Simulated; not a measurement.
# C₂HCl₃Ge: a spread of methods and bases

Aim: run C₂HCl₃Ge under a spread of inputs, and see what each costs and gives.

Computed with an electronic-structure code, Gaussian basis. Level: the settings change from run to run.

1 further run of the same task is left out (it didn't finish).

## Step 1: The geometry

The geometry comes from an earlier relaxation with PBE0-D4 in a triple-zeta def2 set; it is a stationary point, not always the lowest conformer.

7 atoms, charge 0, spin multiplicity 1.

Atoms are counted from 1 here; the program's logs count them from 0.

Bond lengths: C1–C2 1.203 Å, C1–H7 1.067 Å, C2–Ge3 1.874 Å, Ge3–Cl4 2.122 Å, Ge3–Cl5 2.122 Å, Ge3–Cl6 2.122 Å. Angles: C2–C1–H7 180.0°, C1–C2–Ge3 179.9°, C2–Ge3–Cl4 110.3°, C2–Ge3–Cl5 110.2°, C2–Ge3–Cl6 110.3°, Cl4–Ge3–Cl5 108.7°, Cl4–Ge3–Cl6 108.7°, Cl5–Ge3–Cl6 108.7°.

## Step 2: wB97/cc-pVDZ

Options: a point charge of -1.00 e beside it, high accuracy, the search for lower states set to off.

in.yaml

```yaml
crystal:
  periodic: [false, false, false]
  atoms:
    - {symbol: C, position_ang: [1.327917, -1.491005, 0.658559]}
    - {symbol: C, position_ang: [0.568985, -0.639314, 0.277002]}
    - {symbol: Ge, position_ang: [-0.612260, 0.687234, -0.319210]}
    - {symbol: Cl, position_ang: [-2.349347, -0.198241, -1.156339]}
    - {symbol: Cl, position_ang: [0.320371, 1.887318, -1.799863]}
    - {symbol: Cl, position_ang: [-1.195171, 1.932103, 1.297275]}
    - {symbol: H, position_ang: [2.000806, -2.246195, 0.996977]}
basis:
  gaussian: {orbitals: cc-pVDZ, point_charges: [{charge: -1.00, position_ang: [4.729, 0.693, -0.778]}]}
hamiltonian: {xc: {name: wB97}}
accuracy: high
scf: {lower_state_search: off}
output: {forces: true}
```

On the command line:

```console
$ dft run in.yaml --threads 2 --pin off --events-out ev --progress --plain --max-ram 32768MiB --backend cpu
```

Standard output:

```text
Functional definition: wB97
  name "wB97"
  cite "Chai & Head-Gordon, J. Chem. Phys. 128, 084106 (2008) doi:10.1063/1.2834918"
  cite "Becke, J. Chem. Phys. 107, 8554 (1997) doi:10.1063/1.475007"
  parameter omega = 0.4/bohr
  parameter cx1 = 1.13116
  parameter cx2 = -2.74915
  parameter cx3 = 12.0900
  parameter cx4 = -5.71642
  parameter css1 = -2.55352
  parameter css2 = 11.8926
  parameter css3 = -26.9452
  parameter css4 = 17.0927
  parameter cos1 = 3.99051
  parameter cos2 = -17.0066
  parameter cos3 = 1.07292
  parameter cos4 = 8.88211
  # The coefficients of nought are those of the uniform gas.
  exchange = spin_sum(e_x_unif_sr(omega)*poly(b97_u_x, 1, cx1, cx2, cx3, cx4)) + exact_x_lr(omega)
  correlation = spin_sum(e_c_pw_same_spin*poly(b97_u_same, 1, css1, css2, css3, css4))
      + integral(e_c_pw_opposite_spin*poly(b97_u_opposite, 1, cos1, cos2, cos3, cos4))
these checks for a lower state are left out or cut short: stability, starts, cluster_reference, orbital_swaps, neighbouring_geometries, increment
2525 factors; integrals over basis functions are off by at most 4.6e-9 eV
610 factors; integrals over basis functions are off by at most 2.1e-9 eV
mean field evaluation 1: about -96178.1891 eV, gradient 3.3e1 eV
mean field evaluation 2: about -96179.8177 eV, gradient 2.4e1 eV
mean field evaluation 4: about -96181.2146 eV, gradient 2.1e0 eV
mean field evaluation 8: about -96181.2353 eV, gradient 5.8e-2 eV
mean field evaluation 16: about -96181.2353 eV, gradient 4.0e-5 eV
mean field -96181.23532092 eV, -3534.5952040611 hartree, gradient 5.2e-8 eV, S^2 0.000000; 0 other end points of the search recorded, 0 dependent functions left out
the calculation of the forces begins
reference -96181.23532004 eV, -3534.5952040286 hartree; 48, 48 occupied and 66, 66 virtual orbitals, 2525 factors
Total energy: -96181.23532004 eV, -3534.5952040286 hartree
Atom 0 at     1.327917    -1.491005     0.658559 Å, force     0.333651    -0.391809     0.176581 eV/Å
Atom 1 at     0.568985    -0.639314     0.277002 Å, force    -0.934751     0.723611    -0.290241 eV/Å
Atom 2 at    -0.612260     0.687234    -0.319210 Å, force     0.965213    -0.035206    -0.153572 eV/Å
Atom 3 at    -2.349347    -0.198241    -1.156339 Å, force    -0.311958    -0.073140    -0.081203 eV/Å
Atom 4 at     0.320371     1.887318    -1.799863 Å, force    -0.231109    -0.038856     0.090050 eV/Å
Atom 5 at    -1.195171     1.932103     1.297275 Å, force    -0.181438     0.116620     0.128070 eV/Å
Atom 6 at     2.000806    -2.246195     0.996977 Å, force     0.384945    -0.237652     0.091373 eV/Å
Dipole moment:     0.613918    -0.379383     0.134608 e Å
Checks for a lower state left out: stability, starts, cluster_reference, orbital_swaps, neighbouring_geometries, increment
```

It took 22 s on 2 threads, shared host.

Largest force 1.217 eV/Å, dipole 3.53 D.

## Step 3: B3LYP5/def2-SVPD

in.yaml: that of step 2 with these lines changed.

```diff
@@ -11,6 +11,3 @@
 basis:
-  gaussian: {orbitals: cc-pVDZ, point_charges: [{charge: -1.00, position_ang: [4.729, 0.693, -0.778]}]}
-hamiltonian: {xc: {name: wB97}}
-accuracy: high
-scf: {lower_state_search: off}
-output: {forces: true}
+  gaussian: {orbitals: def2-SVPD}
+hamiltonian: {xc: {name: B3LYP5}}
```

Launched as before.

Standard output:

```text
Functional definition: B3LYP5
  name "B3LYP5"
  cite "Stephens, Devlin, Chabalowski & Frisch, J. Phys. Chem. 98, 11623 (1994) doi:10.1021/j100096a001"
  cite "Becke, Phys. Rev. A 38, 3098 (1988) doi:10.1103/PhysRevA.38.3098"
  cite "Lee, Yang & Parr, Phys. Rev. B 37, 785 (1988) doi:10.1103/PhysRevB.37.785"
  cite "Vosko, Wilk & Nusair, Can. J. Phys. 58, 1200 (1980) doi:10.1139/p80-159"
  parameter a0 = 0.2
  parameter ax = 0.72
  parameter ac = 0.81
  exchange = (1 - a0 - ax)*slater_x + ax*b88_x + a0*exact_x
  correlation = (1 - ac)*vwn5_c + ac*lyp_c
1664 factors; their error is unknown
mean field evaluation 1: about -96144.8480 eV, gradient 4.7e1 eV
mean field evaluation 2: about -96140.3056 eV, gradient 6.5e1 eV
mean field evaluation 4: about -96149.9029 eV, gradient 7.4e0 eV
mean field evaluation 8: about -96150.0297 eV, gradient 1.6e-1 eV
mean field evaluation 16: about -96150.3507 eV, gradient 6.0e-5 eV
mean field -96150.35072212 eV, -3533.4602159893 hartree, gradient 6.0e-5 eV, S^2 0.000000; 0 other end points of the search recorded, 0 dependent functions left out
reference -96150.35100386 eV, -3533.4602263430 hartree; 48, 48 occupied and 119, 119 virtual orbitals, 1664 factors
Total energy: -96150.35100386 eV, -3533.4602263430 hartree
```

Run time: 6 s. Hardware: 2 threads, shared host; peak memory 0.57 GiB.

## Step 4: PBEsol/def2-mTZVPP

Set apart from the defaults: charge +1, multiplicity 2, restricted open-shell orbitals, density fitting with cc-pVTZ-jkfit, the search for lower states set to full.

in.yaml: that of step 3 with these lines changed.

```diff
@@ -11,3 +11,7 @@
 basis:
-  gaussian: {orbitals: def2-SVPD}
-hamiltonian: {xc: {name: B3LYP5}}
+  gaussian: {orbitals: def2-mTZVPP, fitting: {mean_field: cc-pVTZ-jkfit}}
+total_charge: 1
+magnetization: {spin_polarized: false, initial_magnetization: 1}
+hamiltonian: {xc: {name: PBEsol}}
+scf: {lower_state_search: full}
+output: {forces: true}
```

Same command.

Standard output:

```text
Functional definition: PBEsol
  name "PBEsol"
  cite "Perdew et al., Phys. Rev. Lett. 100, 136406 (2008) doi:10.1103/PhysRevLett.100.136406"
  cite "Perdew, Burke & Ernzerhof, Phys. Rev. Lett. 77, 3865 (1996) doi:10.1103/PhysRevLett.77.3865"
  parent pbesol
  exchange = pbesol_x
  correlation = pbesol_c
758 factors; integrals over basis functions are off by at most 2.0e-1 eV
mean field evaluation 1: about -96026.0568 eV, gradient 6.9e1 eV
mean field evaluation 2: about -96026.0591 eV, gradient 6.9e1 eV
mean field evaluation 4: about -96025.9023 eV, gradient 5.9e1 eV
mean field evaluation 8: about -96036.8641 eV, gradient 1.0e1 eV
mean field evaluation 16: about -96037.2552 eV, gradient 4.8e-1 eV
mean field evaluation 32: about -96037.2765 eV, gradient 2.9e-6 eV
mean field evaluation 64: about -96037.2064 eV, gradient 2.1e0 eV
mean field evaluation 96: about -96037.2766 eV, gradient 1.8e-4 eV
mean field evaluation 128: about -96025.5671 eV, gradient 6.9e1 eV
mean field evaluation 160: about -96037.2276 eV, gradient 8.1e-1 eV
mean field evaluation 192: about -96037.2766 eV, gradient 3.2e-4 eV
mean field evaluation 224: about -95871.2963 eV, gradient 2.7e2 eV
mean field evaluation 256: about -95854.2953 eV, gradient 2.8e2 eV
mean field evaluation 288: about -94995.0548 eV, gradient 4.6e2 eV
mean field evaluation 320: about -96033.8106 eV, gradient 2.6e1 eV
mean field evaluation 352: about -96036.8176 eV, gradient 9.2e0 eV
mean field evaluation 384: about -95637.4930 eV, gradient 2.8e2 eV
mean field evaluation 416: about -96036.2419 eV, gradient 8.6e0 eV
mean field -96037.27663857 eV, -3529.3048200634 hartree, gradient 4.6e-6 eV, S^2 0.750000; 30 other end points of the search recorded, 0 dependent functions left out
the calculation of the forces begins
reference -96037.27667887 eV, -3529.3048215442 hartree; 48, 47 occupied and 112, 113 virtual orbitals, 758 factors
Total energy: -96037.27667887 eV, -3529.3048215442 hartree
Atom 0 at     1.327917    -1.491005     0.658559 Å, force     1.346963    -1.515224     0.667471 eV/Å
Atom 1 at     0.568985    -0.639314     0.277002 Å, force    -1.595878     1.769490    -0.871298 eV/Å
Atom 2 at    -0.612260     0.687234    -0.319210 Å, force    -0.008723     0.001833    -0.027195 eV/Å
Atom 3 at    -2.349347    -0.198241    -1.156339 Å, force    -0.214456    -0.148503    -0.008824 eV/Å
Atom 4 at     0.320371     1.887318    -1.799863 Å, force     0.179312     0.160127    -0.104999 eV/Å
Atom 5 at    -1.195171     1.932103     1.297275 Å, force    -0.109210     0.183107     0.141482 eV/Å
Atom 6 at     2.000806    -2.246195     0.996977 Å, force     0.401992    -0.450830     0.203362 eV/Å
Dipole moment:     0.556788    -0.623217     0.286357 e Å
```

Run time: 1.8 min. Hardware: 2 threads, shared host.

Largest force 2.537 eV/Å.

## Step 5: B2PLYP/cc-pVDZ

This run has atoms shaken by 0.03 Å.

in.yaml

```yaml
crystal:
  periodic: [false, false, false]
  atoms:
    - {symbol: C, position_ang: [1.361160, -1.505669, 0.626448]}
    - {symbol: C, position_ang: [0.546114, -0.651663, 0.272810]}
    - {symbol: Ge, position_ang: [-0.649706, 0.714256, -0.303684]}
    - {symbol: Cl, position_ang: [-2.353574, -0.184741, -1.148396]}
    - {symbol: Cl, position_ang: [0.301374, 1.874112, -1.788142]}
    - {symbol: Cl, position_ang: [-1.199635, 1.938008, 1.295825]}
    - {symbol: H, position_ang: [1.984644, -2.247943, 0.982902]}
basis:
  gaussian: {orbitals: cc-pVDZ}
hamiltonian: {xc: {name: B2PLYP}}
output: {forces: true}
```

The command is unchanged.

Standard output:

```text
Functional definition: B2PLYP
  name "B2PLYP"
  cite "Grimme, J. Chem. Phys. 124, 034108 (2006) doi:10.1063/1.2148954"
  cite "Becke, Phys. Rev. A 38, 3098 (1988) doi:10.1103/PhysRevA.38.3098"
  cite "Lee, Yang & Parr, Phys. Rev. B 37, 785 (1988) doi:10.1103/PhysRevB.37.785"
  parameter a = 0.53
  parameter c = 0.27
  exchange = (1 - a)*b88_x + a*exact_x
  correlation = (1 - c)*lyp_c + c*(mp2_os + mp2_ss)
1221 factors; integrals over basis functions are off by at most 7.2e-4 eV
mean field evaluation 1: about -96142.3197 eV, gradient 3.3e1 eV
mean field evaluation 2: about -96142.5223 eV, gradient 3.3e1 eV
mean field evaluation 4: about -96145.3772 eV, gradient 6.1e0 eV
mean field evaluation 8: about -96145.4771 eV, gradient 5.0e-1 eV
mean field evaluation 16: about -96145.4777 eV, gradient 5.7e-5 eV
mean field -96145.47774099 eV, -3533.2811372358 hartree, gradient 6.1e-6 eV, S^2 0.000000; 0 other end points of the search recorded, 0 dependent functions left out
26 core orbitals not correlated: weight in the atoms' cores, before any rotation towards them, 1.000 or more for the frozen orbitals, at most 0.000 for the correlated occupied ones
reference -96145.47791282 eV, -3533.2811435506 hartree; 22, 22 occupied and 66, 66 virtual orbitals, 1221 factors
second order -25.57795134 eV of doubles, -0.00000000 eV of singles
the calculation of the forces begins
Total energy: -96152.38395968 eV, -3533.5349360917 hartree
Atom 0 at     1.361160    -1.505669     0.626448 Å, force    -1.816630     1.837214    -0.716082 eV/Å
Atom 1 at     0.546114    -0.651663     0.272810 Å, force     0.360857    -0.216378     0.118918 eV/Å
Atom 2 at    -0.649706     0.714256    -0.303684 Å, force     0.987879    -1.093516    -0.001085 eV/Å
Atom 3 at    -2.353574    -0.184741    -1.148396 Å, force    -0.762122    -0.336120    -0.321251 eV/Å
Atom 4 at     0.301374     1.874112    -1.788142 Å, force     0.324756     0.468385    -0.519516 eV/Å
Atom 5 at    -1.199635     1.938008     1.295825 Å, force    -0.322353     0.673766     0.880124 eV/Å
Atom 6 at     1.984644    -2.247943     0.982902 Å, force     1.227613    -1.333351     0.558891 eV/Å
Dipole moment:     0.238914    -0.272098     0.168329 e Å
```

Run time: 15 s. Hardware: 2 threads, shared host.

Largest force 2.681 eV/Å, dipole 1.92 D.

## Step 6: SVWN5/def2-TZVPD

in.yaml

```yaml
crystal:
  periodic: [false, false, false]
  atoms:
    - {symbol: C, position_ang: [1.327917, -1.491005, 0.658559]}
    - {symbol: C, position_ang: [0.568985, -0.639314, 0.277002]}
    - {symbol: Ge, position_ang: [-0.612260, 0.687234, -0.319210]}
    - {symbol: Cl, position_ang: [-2.349347, -0.198241, -1.156339]}
    - {symbol: Cl, position_ang: [0.320371, 1.887318, -1.799863]}
    - {symbol: Cl, position_ang: [-1.195171, 1.932103, 1.297275]}
    - {symbol: H, position_ang: [2.000806, -2.246195, 0.996977]}
basis:
  gaussian: {orbitals: def2-TZVPD}
hamiltonian: {xc: {name: SVWN5}}
output: {forces: true}
```

The command is unchanged.

Standard output:

```text
Functional definition: SVWN5
  name "SVWN5"
  cite "Dirac, Proc. Camb. Phil. Soc. 26, 376 (1930) doi:10.1017/S0305004100016108"
  cite "Slater, Phys. Rev. 81, 385 (1951) doi:10.1103/PhysRev.81.385"
  cite "Vosko, Wilk & Nusair, Can. J. Phys. 58, 1200 (1980) doi:10.1139/p80-159"
  exchange = slater_x
  correlation = vwn5_c
1612 factors; their error is unknown
mean field evaluation 1: about -95946.0833 eV, gradient 6.5e1 eV
mean field evaluation 2: about -95910.4741 eV, gradient 1.3e2 eV
mean field evaluation 4: about -95952.4239 eV, gradient 3.2e1 eV
mean field evaluation 8: about -95954.7689 eV, gradient 1.5e-1 eV
mean field evaluation 16: about -95954.7476 eV, gradient 4.7e-3 eV
mean field -95954.74764335 eV, -3526.2719354290 hartree, gradient 3.3e-5 eV, S^2 0.000000; 0 other end points of the search recorded, 0 dependent functions left out
the calculation of the forces begins
reference -95954.74771710 eV, -3526.2719381396 hartree; 48, 48 occupied and 227, 227 virtual orbitals, 1612 factors
Total energy: -95954.74771710 eV, -3526.2719381396 hartree
Atom 0 at     1.327917    -1.491005     0.658559 Å, force     0.123991    -0.139656     0.062983 eV/Å
Atom 1 at     0.568985    -0.639314     0.277002 Å, force    -0.581190     0.651108    -0.292833 eV/Å
Atom 2 at    -0.612260     0.687234    -0.319210 Å, force     0.123604    -0.136755     0.062472 eV/Å
Atom 3 at    -2.349347    -0.198241    -1.156339 Å, force     0.112099     0.062471     0.054062 eV/Å
Atom 4 at     0.320371     1.887318    -1.799863 Å, force    -0.065840    -0.074864     0.095597 eV/Å
Atom 5 at    -1.195171     1.932103     1.297275 Å, force     0.035030    -0.079166    -0.109274 eV/Å
Atom 6 at     2.000806    -2.246195     0.996977 Å, force     0.252306    -0.283139     0.126993 eV/Å
Dipole moment:     0.285479    -0.320823     0.143914 e Å
```

It took 7 s on 2 threads, shared host; peak memory 0.53 GiB.

Largest force 0.921 eV/Å, dipole 2.18 D.

(Continued in part 2 of 2.)
